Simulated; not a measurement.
# WCl (sextet): PBE, BLYP, r2SCAN, B97M-V, PBE0, B3LYP over vertical spin and charge gaps, def2-QZVPP

How well do these functionals follow the top wave-function level for WCl (sextet) over vertical spin and charge gaps?

The runs use an electronic-structure code, Gaussian basis; def2-QZVPP, all electrons in the functionals.

The runs, in order: PBE, BLYP, r2SCAN, B97M-V, PBE0, B3LYP, at charge 0, sextet; charge 0, quartet; charge 0, octet; charge 1, quintet; charge 1, septet.

## 1. What is computed

The geometry is a PBE0/def2-TZVP stationary point (not a proven minimum). No spin-orbit coupling is included. Elements past krypton take def2 core potentials.

2 atoms, charge 0, spin multiplicity 6.

Atoms are counted from 1 here; the program's logs count them from 0.

Bond lengths: W1–Cl2 2.275 Å.

No dispersion term is added; B97M-V holds VV10 nonlocal correlation. B3LYP takes the VWN-RPA correlation.

The geometry shown and the zero of energy belong to the point charge 0, sextet. The yardstick, UCCSD(T), and other wave-function levels (R restricted, U unrestricted, valence and pair active spaces) come from earlier runs.

## 2. PBE, charge 0, sextet

The input, in.yaml:

```yaml
crystal:
  periodic: [false, false, false]
  atoms:
    - {symbol: W, position_ang: [0.000000, 0.000000, 0.000000]}
    - {symbol: Cl, position_ang: [0.000000, 0.000000, 2.275000]}
basis:
  gaussian: {orbitals: "def2-QZVPP.json"}
magnetization: {spin_polarized: true, initial_magnetization: 5}
hamiltonian: {xc: {name: PBE}}
output: {orbitals: {seedname: orbitals}}
```

Started as:

```sh
$ dft run in.yaml --threads 2 --pin off --events-out ev --progress --plain --max-ram 24576MiB --backend cuda --devices 0, --max-vram 18GiB
```

What it wrote, shortened:

```text
Functional definition: PBE
  name "PBE"
  cite "Perdew, Burke & Ernzerhof, Phys. Rev. Lett. 77, 3865 (1996) doi:10.1103/PhysRevLett.77.3865"
  parent pbe
[...]
749 factors; their error is unknown
[...]
mean field -14343.13381913 eV, -527.1004457277 hartree, gradient 3.0e-5 eV, S^2 8.760148; 7 other end points of the search recorded, 0 dependent functions left out
reference -14343.13385880 eV, -527.1004471857 hartree; 18, 13 occupied and 133, 138 virtual orbitals, 749 factors
Total energy: -14343.13385880 eV, -527.1004471857 hartree
```

Wall time 3.3 s (1 × H100 (card shared with other runs) with 2 threads of AMD EPYC 7R13, shared host); peak host memory 0.81 GiB.

From the report: ⟨S²⟩ of the determinant 8.760 (pure sextet: 8.75).

## 3. PBE, charge 0, quartet

in.yaml: that of step 2 with these lines changed.

```diff
@@ -7,3 +7,3 @@
   gaussian: {orbitals: "def2-QZVPP.json"}
-magnetization: {spin_polarized: true, initial_magnetization: 5}
+magnetization: {spin_polarized: true, initial_magnetization: 3}
 hamiltonian: {xc: {name: PBE}}
```

Launched as before.

What it wrote, shortened:

```text
Functional definition: PBE
  name "PBE"
  cite "Perdew, Burke & Ernzerhof, Phys. Rev. Lett. 77, 3865 (1996) doi:10.1103/PhysRevLett.77.3865"
  parent pbe
[...]
749 factors; their error is unknown
[...]
mean field -14342.40882803 eV, -527.0738027962 hartree, gradient 2.0e-5 eV, S^2 4.432757; 14 other end points of the search recorded, 0 dependent functions left out
reference -14342.40886251 eV, -527.0738040632 hartree; 17, 14 occupied and 134, 137 virtual orbitals, 749 factors
Total energy: -14342.40886251 eV, -527.0738040632 hartree
```

Wall time 22 s (1 × H100 (card shared with other runs) with 2 threads of AMD EPYC 7R13, shared host); peak host memory 0.82 GiB.

From the report: ⟨S²⟩ of the determinant 4.433 (pure quartet: 3.75). The determinant of PBE (⟨S²⟩ 4.43) is far from a pure spin state, so its energy mixes those of several spin states; that is harmless only where they are near-degenerate.

From charge 0, sextet: +0.725 eV.

## 4. PBE, charge 0, octet

in.yaml: that of step 3 with these lines changed.

```diff
@@ -7,3 +7,3 @@
   gaussian: {orbitals: "def2-QZVPP.json"}
-magnetization: {spin_polarized: true, initial_magnetization: 3}
+magnetization: {spin_polarized: true, initial_magnetization: 7}
 hamiltonian: {xc: {name: PBE}}
```

Launched as before.

What it wrote, shortened:

```text
Functional definition: PBE
  name "PBE"
  cite "Perdew, Burke & Ernzerhof, Phys. Rev. Lett. 77, 3865 (1996) doi:10.1103/PhysRevLett.77.3865"
  parent pbe
[...]
749 factors; their error is unknown
[...]
mean field -14337.76415696 eV, -526.9031142828 hartree, gradient 1.1e-5 eV, S^2 15.754620; 9 other end points of the search recorded, 0 dependent functions left out
reference -14337.76419701 eV, -526.9031157546 hartree; 19, 12 occupied and 132, 139 virtual orbitals, 749 factors
Total energy: -14337.76419701 eV, -526.9031157546 hartree
```

It took 4.2 s on 1 × H100 (card shared with other runs) with 2 threads of AMD EPYC 7R13, shared host; peak host memory 0.81 GiB.

From the report: ⟨S²⟩ of the determinant 15.755 (pure octet: 15.75).

From charge 0, sextet: +5.370 eV.

## 5. PBE, charge 1, quintet

in.yaml: that of step 4 with these lines changed.

```diff
@@ -7,3 +7,4 @@
   gaussian: {orbitals: "def2-QZVPP.json"}
-magnetization: {spin_polarized: true, initial_magnetization: 7}
+total_charge: 1
+magnetization: {spin_polarized: true, initial_magnetization: 4}
 hamiltonian: {xc: {name: PBE}}
```

Same command.

What it wrote, shortened:

```text
Functional definition: PBE
  name "PBE"
  cite "Perdew, Burke & Ernzerhof, Phys. Rev. Lett. 77, 3865 (1996) doi:10.1103/PhysRevLett.77.3865"
  parent pbe
[...]
749 factors; their error is unknown
[...]
mean field -14335.04701813 eV, -526.8032612724 hartree, gradient 2.5e-5 eV, S^2 6.042493; 11 other end points of the search recorded, 0 dependent functions left out
reference -14335.04705587 eV, -526.8032626592 hartree; 17, 13 occupied and 134, 138 virtual orbitals, 749 factors
Total energy: -14335.04705587 eV, -526.8032626592 hartree
```

Wall time 14 s (1 × H100 (card shared with other runs) with 2 threads of AMD EPYC 7R13, shared host); peak host memory 0.81 GiB.

From the report: ⟨S²⟩ of the determinant 6.042 (pure quintet: 6.00).

From charge 0, sextet: +8.087 eV.

## 6. PBE, charge 1, septet

in.yaml: that of step 5 with these lines changed.

```diff
@@ -8,3 +8,3 @@
 total_charge: 1
-magnetization: {spin_polarized: true, initial_magnetization: 4}
+magnetization: {spin_polarized: true, initial_magnetization: 6}
 hamiltonian: {xc: {name: PBE}}
```

Same command.

What it wrote, shortened:

```text
Functional definition: PBE
  name "PBE"
  cite "Perdew, Burke & Ernzerhof, Phys. Rev. Lett. 77, 3865 (1996) doi:10.1103/PhysRevLett.77.3865"
  parent pbe
[...]
749 factors; their error is unknown
[...]
mean field -14331.71914223 eV, -526.6809640889 hartree, gradient 6.5e-5 eV, S^2 12.006802; 8 other end points of the search recorded, 0 dependent functions left out
reference -14331.71918412 eV, -526.6809656282 hartree; 18, 12 occupied and 133, 139 virtual orbitals, 749 factors
Total energy: -14331.71918412 eV, -526.6809656282 hartree
```

Wall time 3.5 s (1 × H100 (card shared with other runs) with 2 threads of AMD EPYC 7R13, shared host); peak host memory 0.8 GiB.

From the report: ⟨S²⟩ of the determinant 12.007 (pure septet: 12.00).

From charge 0, sextet: +11.415 eV.

## 7. BLYP, charge 0, sextet

The input, in.yaml:

```yaml
crystal:
  periodic: [false, false, false]
  atoms:
    - {symbol: W, position_ang: [0.000000, 0.000000, 0.000000]}
    - {symbol: Cl, position_ang: [0.000000, 0.000000, 2.275000]}
basis:
  gaussian: {orbitals: "def2-QZVPP.json"}
magnetization: {spin_polarized: true, initial_magnetization: 5}
hamiltonian: {xc: {name: BLYP}}
```

Same command.

What it wrote, shortened:

```text
Functional definition: BLYP
  name "BLYP"
  cite "Becke, Phys. Rev. A 38, 3098 (1988) doi:10.1103/PhysRevA.38.3098"
  cite "Lee, Yang & Parr, Phys. Rev. B 37, 785 (1988) doi:10.1103/PhysRevB.37.785"
[...]
749 factors; their error is unknown
[...]
mean field -14346.60190333 eV, -527.2278954712 hartree, gradient 5.0e-5 eV, S^2 8.755655; 5 other end points of the search recorded, 0 dependent functions left out
reference -14346.60215379 eV, -527.2279046758 hartree; 18, 13 occupied and 133, 138 virtual orbitals, 749 factors
Total energy: -14346.60215379 eV, -527.2279046758 hartree
```

Run time: 2.4 s. Hardware: 1 × H100 (card shared with other runs) with 2 threads of AMD EPYC 7R13, shared host; peak host memory 0.81 GiB.

From the report: ⟨S²⟩ of the determinant 8.756 (pure sextet: 8.75).

## 8. BLYP, charge 0, quartet

in.yaml: that of step 7 with these lines changed.

```diff
@@ -7,3 +7,3 @@
   gaussian: {orbitals: "def2-QZVPP.json"}
-magnetization: {spin_polarized: true, initial_magnetization: 5}
+magnetization: {spin_polarized: true, initial_magnetization: 3}
 hamiltonian: {xc: {name: BLYP}}
```

Launched as before.

What it wrote, shortened:

```text
Functional definition: BLYP
  name "BLYP"
  cite "Becke, Phys. Rev. A 38, 3098 (1988) doi:10.1103/PhysRevA.38.3098"
  cite "Lee, Yang & Parr, Phys. Rev. B 37, 785 (1988) doi:10.1103/PhysRevB.37.785"
[...]
749 factors; their error is unknown
[...]
mean field -14346.19649898 eV, -527.2129971364 hartree, gradient 1.7e-5 eV, S^2 4.264185; 15 other end points of the search recorded, 0 dependent functions left out
reference -14346.19674339 eV, -527.2130061180 hartree; 17, 14 occupied and 134, 137 virtual orbitals, 749 factors
Total energy: -14346.19674339 eV, -527.2130061180 hartree
```

It took 11 s on 1 × H100 (card shared with other runs) with 2 threads of AMD EPYC 7R13, shared host; peak host memory 0.83 GiB.

From the report: ⟨S²⟩ of the determinant 4.264 (pure quartet: 3.75). The determinant of BLYP (⟨S²⟩ 4.26) is far from a pure spin state, so its energy mixes those of several spin states; that is harmless only where they are near-degenerate.

From charge 0, sextet: +0.405 eV.

## 9. BLYP, charge 0, octet

in.yaml: that of step 8 with these lines changed.

```diff
@@ -7,3 +7,3 @@
   gaussian: {orbitals: "def2-QZVPP.json"}
-magnetization: {spin_polarized: true, initial_magnetization: 3}
+magnetization: {spin_polarized: true, initial_magnetization: 7}
 hamiltonian: {xc: {name: BLYP}}
```

Launched as before.

What it wrote, shortened:

```text
Functional definition: BLYP
  name "BLYP"
  cite "Becke, Phys. Rev. A 38, 3098 (1988) doi:10.1103/PhysRevA.38.3098"
  cite "Lee, Yang & Parr, Phys. Rev. B 37, 785 (1988) doi:10.1103/PhysRevB.37.785"
[...]
749 factors; their error is unknown
[...]
mean field -14341.04771914 eV, -527.0237829673 hartree, gradient 1.7e-5 eV, S^2 15.753239; 11 other end points of the search recorded, 0 dependent functions left out
reference -14341.04796883 eV, -527.0237921432 hartree; 19, 12 occupied and 132, 139 virtual orbitals, 749 factors
Total energy: -14341.04796883 eV, -527.0237921432 hartree
```

It took 4.7 s on 1 × H100 (card shared with other runs) with 2 threads of AMD EPYC 7R13, shared host; peak host memory 0.81 GiB.

From the report: ⟨S²⟩ of the determinant 15.753 (pure octet: 15.75).

From charge 0, sextet: +5.554 eV.

## 10. BLYP, charge 1, quintet

in.yaml: that of step 9 with these lines changed.

```diff
@@ -7,3 +7,4 @@
   gaussian: {orbitals: "def2-QZVPP.json"}
-magnetization: {spin_polarized: true, initial_magnetization: 7}
+total_charge: 1
+magnetization: {spin_polarized: true, initial_magnetization: 4}
 hamiltonian: {xc: {name: BLYP}}
```

Same command.

What it wrote, shortened:

```text
Functional definition: BLYP
  name "BLYP"
  cite "Becke, Phys. Rev. A 38, 3098 (1988) doi:10.1103/PhysRevA.38.3098"
  cite "Lee, Yang & Parr, Phys. Rev. B 37, 785 (1988) doi:10.1103/PhysRevB.37.785"
[...]
749 factors; their error is unknown
[...]
mean field -14338.77799730 eV, -526.9403722281 hartree, gradient 9.3e-6 eV, S^2 6.024165; 14 other end points of the search recorded, 0 dependent functions left out
reference -14338.77825642 eV, -526.9403817503 hartree; 17, 13 occupied and 134, 138 virtual orbitals, 749 factors
Total energy: -14338.77825642 eV, -526.9403817503 hartree
```

Wall time 17 s (1 × H100 (card shared with other runs) with 2 threads of AMD EPYC 7R13, shared host); peak host memory 0.81 GiB.

From the report: ⟨S²⟩ of the determinant 6.024 (pure quintet: 6.00).

From charge 0, sextet: +7.824 eV.

## 11. BLYP, charge 1, septet

in.yaml: that of step 10 with these lines changed.

```diff
@@ -8,3 +8,3 @@
 total_charge: 1
-magnetization: {spin_polarized: true, initial_magnetization: 4}
+magnetization: {spin_polarized: true, initial_magnetization: 6}
 hamiltonian: {xc: {name: BLYP}}
```

Same command.

What it wrote, shortened:

```text
Functional definition: BLYP
  name "BLYP"
  cite "Becke, Phys. Rev. A 38, 3098 (1988) doi:10.1103/PhysRevA.38.3098"
  cite "Lee, Yang & Parr, Phys. Rev. B 37, 785 (1988) doi:10.1103/PhysRevB.37.785"
[...]
749 factors; their error is unknown
[...]
mean field -14335.27240273 eV, -526.8115440038 hartree, gradient 8.6e-6 eV, S^2 12.004376; 8 other end points of the search recorded, 0 dependent functions left out
reference -14335.27266732 eV, -526.8115537272 hartree; 18, 12 occupied and 133, 139 virtual orbitals, 749 factors
Total energy: -14335.27266732 eV, -526.8115537272 hartree
```

Run time: 4.9 s. Hardware: 1 × H100 (card shared with other runs) with 2 threads of AMD EPYC 7R13, shared host; peak host memory 0.8 GiB.

From the report: ⟨S²⟩ of the determinant 12.004 (pure septet: 12.00).

From charge 0, sextet: +11.329 eV.

## 12. r2SCAN, charge 0, sextet

The input, in.yaml:

```yaml
crystal:
  periodic: [false, false, false]
  atoms:
    - {symbol: W, position_ang: [0.000000, 0.000000, 0.000000]}
    - {symbol: Cl, position_ang: [0.000000, 0.000000, 2.275000]}
basis:
  gaussian: {orbitals: "def2-QZVPP.json"}
magnetization: {spin_polarized: true, initial_magnetization: 5}
hamiltonian: {xc: {name: r2SCAN}}
```

The command is unchanged.

What it wrote, shortened:

```text
Functional definition: r2SCAN
  name "r2SCAN"
  cite "Furness, Kaplan, Ning, Perdew & Sun, J. Phys. Chem. Lett. 11, 8208 (2020) doi:10.1021/acs.jpclett.0c02405"
  cite "Furness, Kaplan, Ning, Perdew & Sun, J. Phys. Chem. Lett. 11, 9248 (2020) doi:10.1021/acs.jpclett.0c03077"
  parent r2scan
[...]
749 factors; their error is unknown
[...]
mean field -14347.73303372 eV, -527.2694637465 hartree, gradient 6.0e-5 eV, S^2 8.764880; 4 other end points of the search recorded, 0 dependent functions left out
reference -14347.73305060 eV, -527.2694643667 hartree; 18, 13 occupied and 133, 138 virtual orbitals, 749 factors
Total energy: -14347.73305060 eV, -527.2694643667 hartree
```

Run time: 3.1 s. Hardware: 1 × H100 (card shared with other runs) with 2 threads of AMD EPYC 7R13, shared host; peak host memory 0.84 GiB.

From the report: ⟨S²⟩ of the determinant 8.765 (pure sextet: 8.75).

(Part 1 of 3 ends here.)
